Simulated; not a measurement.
Input of a run:

File input.yaml:

```yaml
crystal:
  lattice:
    - [1.5824430615, 0.9136239275, 4.3286344515]
    - [-1.5824430615, 0.9136239275, 4.3286344515]
    - [0.0, -1.8272478551, 4.3286344515]
  atoms:
    - { symbol: Pt, position: [0.0, 0.0, 0.0] }
    - { symbol: In, position: [0.5, 0.5, 0.5] }
hamiltonian:
  xc: pbe
  pseudopotentials: { kind: paw_fr }
magnetization:
  noncollinear: true
  spin_orbit: true
kpoints:
  mp_grid: { grid: [7, 7, 7] }
scf:
  occupations: { method: fermi_dirac, width: 0.05 }
output:
  forces: true
  stress: true
  eigenvalues: true
  write_density: true
  write_potential: true
  elf: true
  volumetric_format: npy
relax:
  f_tol: 0.01
  max_steps: 40
  cell: { stress_tol: 0.05 }
```

Potentials or basis: built-in PAW.

Command:

```sh
$ dft run input.yaml --threads 2 --pin off --max-ram 5632MiB --backend cpu --events-out ev --progress --plain --runs-dir out
```

Predict the band gap on the k mesh.

none (metal or under the smearing width).

What does it give for the space group after relaxing (to 0.05 Å)?

R-3m (No. 166).

Estimate the relaxed cell.

a = 4.696 Å, b = 4.696 Å, c = 4.696 Å, α = 39.33°, β = 39.33°, γ = 39.33°.

Final structure:
```
Pt In
1.0
     1.58034    0.91241    4.32724
    -1.58034    0.91241    4.32724
     0.00000   -1.82482    4.32724
Pt In
1 1
Direct
  0.00000 0.00000 0.00000
  0.50000 0.50000 0.50000
```

Timing: the PBE cell relaxation with spin-orbit coupling behind this (2 atoms in its input) needed 24 s on 2 threads of Arm Neoverse V2, with a peak memory of 0.51 GiB. The host was shared, so the time is rough. The program was a development build.
